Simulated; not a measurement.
# C3H11NSi: single points with varied inputs

Aim: run C3H11NSi under a spread of inputs, and see what each costs and gives.

Program: an electronic-structure code, Gaussian basis. Level of theory: the settings change from run to run. These are calculated values, not measurements.

## Step 1: The geometry

The structure was relaxed beforehand with PBE0-D4 in a triple-zeta def2 set.

SMILES `CCN(C)[SiH3]`, 16 atoms, charge 0, spin multiplicity 1.

Atoms are counted from 1 here; the program's logs count them from 0.

Bond lengths: C1–C2 1.522 Å, C1–H6 1.092 Å, C1–H7 1.093 Å, C1–H8 1.093 Å, C2–N3 1.448 Å, C2–H9 1.095 Å, C2–H10 1.099 Å, N3–C4 1.443 Å, N3–Si5 1.716 Å, C4–H11 1.099 Å, C4–H12 1.097 Å, C4–H13 1.093 Å, Si5–H14 1.487 Å, Si5–H15 1.488 Å, Si5–H16 1.497 Å. Angles: C2–C1–H6 111.6°, C2–C1–H7 110.9°, C2–C1–H8 110.6°, H6–C1–H7 108.0°, H6–C1–H8 107.6°, H7–C1–H8 108.1°, C1–C2–N3 115.0°, C1–C2–H9 109.3°, C1–C2–H10 109.3°, N3–C2–H9 108.2°, N3–C2–H10 108.4°, H9–C2–H10 106.3°, C2–N3–C4 115.2°, C2–N3–Si5 121.3°, C4–N3–Si5 120.9°, N3–C4–H11 113.7°, N3–C4–H12 110.2°, N3–C4–H13 110.1° and more.

## Step 2: wB97X-V/cc-pVTZ

This run has atoms shaken by 0.15 Å, high accuracy, the search for lower states set to off.

The input, in.yaml:

```yaml
crystal:
  periodic: [false, false, false]
  atoms:
    - {symbol: C, position_ang: [-0.016486, -1.680841, -0.845615]}
    - {symbol: C, position_ang: [1.101308, -0.495828, -0.030197]}
    - {symbol: N, position_ang: [-0.087457, 0.487601, -0.002525]}
    - {symbol: C, position_ang: [-0.250743, 1.443425, -0.805525]}
    - {symbol: Si, position_ang: [-0.611890, 0.697901, 1.743684]}
    - {symbol: H, position_ang: [-0.208901, -1.049888, -1.753446]}
    - {symbol: H, position_ang: [-0.473614, -1.930117, -0.579229]}
    - {symbol: H, position_ang: [1.050979, -2.354599, -1.231553]}
    - {symbol: H, position_ang: [1.237209, -0.966974, 0.664032]}
    - {symbol: H, position_ang: [2.000264, -0.161625, -0.104052]}
    - {symbol: H, position_ang: [-0.825952, 1.127054, -1.481346]}
    - {symbol: H, position_ang: [0.768874, 1.665513, -1.211409]}
    - {symbol: H, position_ang: [-0.781353, 2.305959, -0.460014]}
    - {symbol: H, position_ang: [0.071727, -0.224343, 2.828417]}
    - {symbol: H, position_ang: [-1.004440, 2.309164, 1.941457]}
    - {symbol: H, position_ang: [-2.185050, -0.114539, 1.628900]}
basis:
  gaussian: {orbitals: cc-pVTZ}
hamiltonian: {xc: {name: wB97X-V}}
accuracy: high
scf: {lower_state_search: off}
```

On the command line:

```bash
$ dft run in.yaml --threads 4 --pin off --events-out ev --progress --plain --max-ram 11315MiB
```

What it wrote:

```text
Functional definition: wB97X-V
  name "wB97X-V"
  cite "Mardirossian & Head-Gordon, Phys. Chem. Chem. Phys. 16, 9904 (2014) doi:10.1039/C3CP54374A"
  cite "Becke, J. Chem. Phys. 107, 8554 (1997) doi:10.1063/1.475007"
  cite "Vydrov & Van Voorhis, J. Chem. Phys. 133, 244103 (2010) doi:10.1063/1.3521275"
  parameter omega = 0.3/bohr
  parameter cx = 0.167
  parameter cx1 = 0.603
  parameter cx2 = 1.194
  parameter css0 = 0.556
  parameter css1 = -0.257
  parameter cos0 = 1.219
  parameter cos1 = -1.850
  parameter b = 6.0
  parameter c = 0.01
  exchange = spin_sum(e_x_unif_sr(omega)*poly(b97_u_x, 1 - cx, cx1, cx2)) + cx*exact_x_sr(omega) + exact_x_lr(omega)
  correlation = spin_sum(e_c_pw_same_spin*poly(b97_u_same, css0, css1))
      + integral(e_c_pw_opposite_spin*poly(b97_u_opposite, cos0, cos1)) + vv10(b, c)
these checks for a lower state are left out or cut short: stability, starts, cluster_reference, orbital_swaps, neighbouring_geometries, increment
5614 factors; integrals over basis functions are off by at most 1.8e-8 eV
610 factors; integrals over basis functions are off by at most 2.4e-9 eV
mean field evaluation 1: about -12625.3806 eV, gradient 6.6e1 eV
mean field evaluation 2: about -12625.8583 eV, gradient 6.4e1 eV
mean field evaluation 4: about -12634.6696 eV, gradient 3.2e0 eV
mean field evaluation 8: about -12634.8454 eV, gradient 2.4e-1 eV
mean field evaluation 16: about -12634.8458 eV, gradient 3.3e-4 eV
mean field -12634.84575288 eV, -464.3220172123 hartree, gradient 4.0e-8 eV, S^2 0.000000; 0 other end points of the search recorded, 0 dependent functions left out
reference -12634.84575265 eV, -464.3220172039 hartree; 25, 25 occupied and 283, 283 virtual orbitals, 5614 factors
Total energy: -12634.84575265 eV, -464.3220172039 hartree
Checks for a lower state left out: stability, starts, cluster_reference, orbital_swaps, neighbouring_geometries, increment
```

It took 63 s on 4 threads of Arm Neoverse V1, shared host; peak memory 3.5 GiB.

## Step 3: HSE06/cc-pVDZ

Set apart from the defaults: atoms shaken by 0.03 Å, high accuracy.

The input, in.yaml:

```yaml
crystal:
  periodic: [false, false, false]
  atoms:
    - {symbol: C, position_ang: [0.257723, -1.655533, -0.972493]}
    - {symbol: C, position_ang: [0.929284, -0.679828, -0.019662]}
    - {symbol: N, position_ang: [0.089548, 0.497095, 0.293377]}
    - {symbol: C, position_ang: [-0.125213, 1.482326, -0.775593]}
    - {symbol: Si, position_ang: [-0.813356, 0.571692, 1.735948]}
    - {symbol: H, position_ang: [-0.099364, -1.178894, -1.902951]}
    - {symbol: H, position_ang: [-0.702600, -2.025025, -0.481158]}
    - {symbol: H, position_ang: [0.918719, -2.484107, -1.224814]}
    - {symbol: H, position_ang: [1.202060, -1.088321, 0.850043]}
    - {symbol: H, position_ang: [1.940260, -0.308528, -0.488287]}
    - {symbol: H, position_ang: [-0.800427, 1.044225, -1.600193]}
    - {symbol: H, position_ang: [0.912178, 1.769134, -1.259764]}
    - {symbol: H, position_ang: [-0.579518, 2.376030, -0.415906]}
    - {symbol: H, position_ang: [-0.001152, -0.187706, 2.745386]}
    - {symbol: H, position_ang: [-1.033149, 1.970731, 2.103251]}
    - {symbol: H, position_ang: [-2.142098, -0.114928, 1.529946]}
basis:
  gaussian: {orbitals: cc-pVDZ}
hamiltonian: {xc: {name: HSE06}}
accuracy: high
output: {forces: true}
```

The command is unchanged.

What it wrote, shortened:

```text
Functional definition: HSE06
  name "HSE06"
  cite "Heyd, Scuseria & Ernzerhof, J. Chem. Phys. 118, 8207 (2003) doi:10.1063/1.1564060"
  cite "Krukau, Vydrov, Izmaylov & Scuseria, J. Chem. Phys. 125, 224106 (2006) doi:10.1063/1.2404663"
  cite "Heyd & Scuseria, J. Chem. Phys. 120, 7274 (2004) doi:10.1063/1.1668634"
  cite "Ernzerhof & Perdew, J. Chem. Phys. 109, 3313 (1998) doi:10.1063/1.476928"
  cite "Perdew, Burke & Ernzerhof, Phys. Rev. Lett. 77, 3865 (1996) doi:10.1103/PhysRevLett.77.3865"
  parent pbe
[...]
  # The whole range is PBE's own exchange, as in plane waves. The composition of these papers is wPBEh.
[...]
3262 factors; integrals over basis functions are off by at most 3.8e-9 eV
123 factors; integrals over basis functions are off by at most 1.7e-9 eV
[...]
Atom 6 at    -0.702600    -2.025025    -0.481158 Å, force     1.047082     0.005335    -0.446837 eV/Å
Atom 7 at     0.918719    -2.484107    -1.224814 Å, force     0.077437    -0.379938    -0.076463 eV/Å
Atom 8 at     1.202060    -1.088321     0.850043 Å, force     1.043266    -2.170951     3.932821 eV/Å
Atom 9 at     1.940260    -0.308528    -0.488287 Å, force    -1.501607    -0.404284     0.552788 eV/Å
Atom 10 at    -0.800427     1.044225    -1.600193 Å, force     0.824773     0.703193     0.728552 eV/Å
Atom 11 at     0.912178     1.769134    -1.259764 Å, force    -1.767853    -0.449777     0.701560 eV/Å
Atom 12 at    -0.579518     2.376030    -0.415906 Å, force    -0.538767     1.002163     0.576301 eV/Å
Atom 13 at    -0.001152    -0.187706     2.745386 Å, force    -0.175525     0.057999     0.173137 eV/Å
Atom 14 at    -1.033149     1.970731     2.103251 Å, force    -0.135958     0.633846     0.251703 eV/Å
Atom 15 at    -2.142098    -0.114928     1.529946 Å, force    -0.149742     0.084355     0.386688 eV/Å
Dipole moment:     0.085115     0.006694    -0.140504 e Å
```

It took 8 s on 4 threads of Arm Neoverse V1, shared host; peak memory 0.69 GiB.

Largest force 5.945 eV/Å, dipole 0.79 D.

## Step 4: revPBE/aug-cc-pVDZ

Options: D4 dispersion, relativity set to none.

The input, in.yaml:

```yaml
crystal:
  periodic: [false, false, false]
  atoms:
    - {symbol: C, position_ang: [0.242641, -1.648299, -0.958131]}
    - {symbol: C, position_ang: [0.940344, -0.636591, -0.059822]}
    - {symbol: N, position_ang: [0.147821, 0.526552, 0.281419]}
    - {symbol: C, position_ang: [-0.095071, 1.445131, -0.805046]}
    - {symbol: Si, position_ang: [-0.817526, 0.563927, 1.700177]}
    - {symbol: H, position_ang: [-0.041930, -1.205929, -1.915553]}
    - {symbol: H, position_ang: [-0.662926, -2.033356, -0.482290]}
    - {symbol: H, position_ang: [0.902188, -2.494220, -1.168202]}
    - {symbol: H, position_ang: [1.245071, -1.128017, 0.869844]}
    - {symbol: H, position_ang: [1.865361, -0.295617, -0.545993]}
    - {symbol: H, position_ang: [-0.761215, 1.044972, -1.581807]}
    - {symbol: H, position_ang: [0.851429, 1.718276, -1.288371]}
    - {symbol: H, position_ang: [-0.548646, 2.364104, -0.425973]}
    - {symbol: H, position_ang: [-0.071373, -0.142884, 2.775258]}
    - {symbol: H, position_ang: [-1.058687, 1.987896, 2.056967]}
    - {symbol: H, position_ang: [-2.160278, -0.088650, 1.591824]}
basis:
  gaussian: {orbitals: aug-cc-pVDZ}
hamiltonian: {xc: {name: revPBE}, dispersion: d4, pseudopotentials: {relativity: none}}
```

Same command.

What it wrote:

```text
Functional definition: revPBE
  name "revPBE"
  cite "Zhang & Yang, Phys. Rev. Lett. 80, 890 (1998) doi:10.1103/PhysRevLett.80.890"
  cite "Perdew, Burke & Ernzerhof, Phys. Rev. Lett. 77, 3865 (1996) doi:10.1103/PhysRevLett.77.3865"
  parameter kappa = 1.245
  parameter beta = 0.06672455060314922
  exchange = pbe_x(kappa = kappa, mu = beta*pi^2/3)
  correlation = pbe_c(beta = beta)
1981 factors; their error is unknown
mean field evaluation 1: about -12636.7179 eV, gradient 8.6e1 eV
mean field evaluation 2: about -12534.7582 eV, gradient 1.9e2 eV
mean field evaluation 4: about -12654.5592 eV, gradient 1.9e1 eV
mean field evaluation 8: about -12655.2940 eV, gradient 7.4e-2 eV
mean field evaluation 16: about -12655.2207 eV, gradient 6.6e-5 eV
mean field -12655.22066278 eV, -465.0707813407 hartree, gradient 6.6e-5 eV, S^2 0.000000; 0 other end points of the search recorded, 0 dependent functions left out
reference -12655.22081150 eV, -465.0707868059 hartree; 25, 25 occupied and 193, 193 virtual orbitals, 1981 factors
Total energy: -12656.33223363 eV, -465.1116308158 hartree
```

Wall time 3.2 s (4 threads of Arm Neoverse V1, shared host).

## Step 5: HSE06/def2-mTZVP

Options: atoms shaken by 0.03 Å, the search for lower states set to off.

The input, in.yaml:

```yaml
crystal:
  periodic: [false, false, false]
  atoms:
    - {symbol: C, position_ang: [0.273579, -1.656094, -0.951795]}
    - {symbol: C, position_ang: [0.946370, -0.586936, -0.106853]}
    - {symbol: N, position_ang: [0.156430, 0.554364, 0.296306]}
    - {symbol: C, position_ang: [-0.131541, 1.486571, -0.752157]}
    - {symbol: Si, position_ang: [-0.830950, 0.576814, 1.634612]}
    - {symbol: H, position_ang: [-0.077171, -1.181428, -1.923864]}
    - {symbol: H, position_ang: [-0.655772, -1.999778, -0.489336]}
    - {symbol: H, position_ang: [0.928517, -2.464840, -1.114550]}
    - {symbol: H, position_ang: [1.230270, -1.071916, 0.850763]}
    - {symbol: H, position_ang: [1.868200, -0.232726, -0.508406]}
    - {symbol: H, position_ang: [-0.788753, 1.016051, -1.577667]}
    - {symbol: H, position_ang: [0.889018, 1.710776, -1.350031]}
    - {symbol: H, position_ang: [-0.531331, 2.381394, -0.425233]}
    - {symbol: H, position_ang: [-0.050103, -0.190066, 2.801116]}
    - {symbol: H, position_ang: [-1.060213, 1.996015, 2.089012]}
    - {symbol: H, position_ang: [-2.152341, -0.105714, 1.643909]}
basis:
  gaussian: {orbitals: def2-mTZVP}
hamiltonian: {xc: {name: HSE06}}
scf: {lower_state_search: off}
```

Launched as before.

What it wrote, shortened:

```text
Functional definition: HSE06
  name "HSE06"
  cite "Heyd, Scuseria & Ernzerhof, J. Chem. Phys. 118, 8207 (2003) doi:10.1063/1.1564060"
  cite "Krukau, Vydrov, Izmaylov & Scuseria, J. Chem. Phys. 125, 224106 (2006) doi:10.1063/1.2404663"
  cite "Heyd & Scuseria, J. Chem. Phys. 120, 7274 (2004) doi:10.1063/1.1668634"
  cite "Ernzerhof & Perdew, J. Chem. Phys. 109, 3313 (1998) doi:10.1063/1.476928"
  cite "Perdew, Burke & Ernzerhof, Phys. Rev. Lett. 77, 3865 (1996) doi:10.1103/PhysRevLett.77.3865"
  parent pbe
[...]
  # The whole range is PBE's own exchange, as in plane waves. The composition of these papers is wPBEh.
[...]
1397 factors; their error is unknown
159 factors; integrals over basis functions are off by at most 3.9e-7 eV
[...]
mean field -12649.17129358 eV, -464.8484711227 hartree, gradient 3.1e-6 eV, S^2 0.000000; 0 other end points of the search recorded, 0 dependent functions left out
reference -12649.17134459 eV, -464.8484729973 hartree; 25, 25 occupied and 106, 106 virtual orbitals, 1397 factors
Total energy: -12649.17134459 eV, -464.8484729973 hartree
Checks for a lower state left out: stability, starts, cluster_reference, orbital_swaps, neighbouring_geometries, increment
```

Run time: 1.2 s. Hardware: 4 threads of Arm Neoverse V1, shared host.

(Part 1 of 2 ends here.)
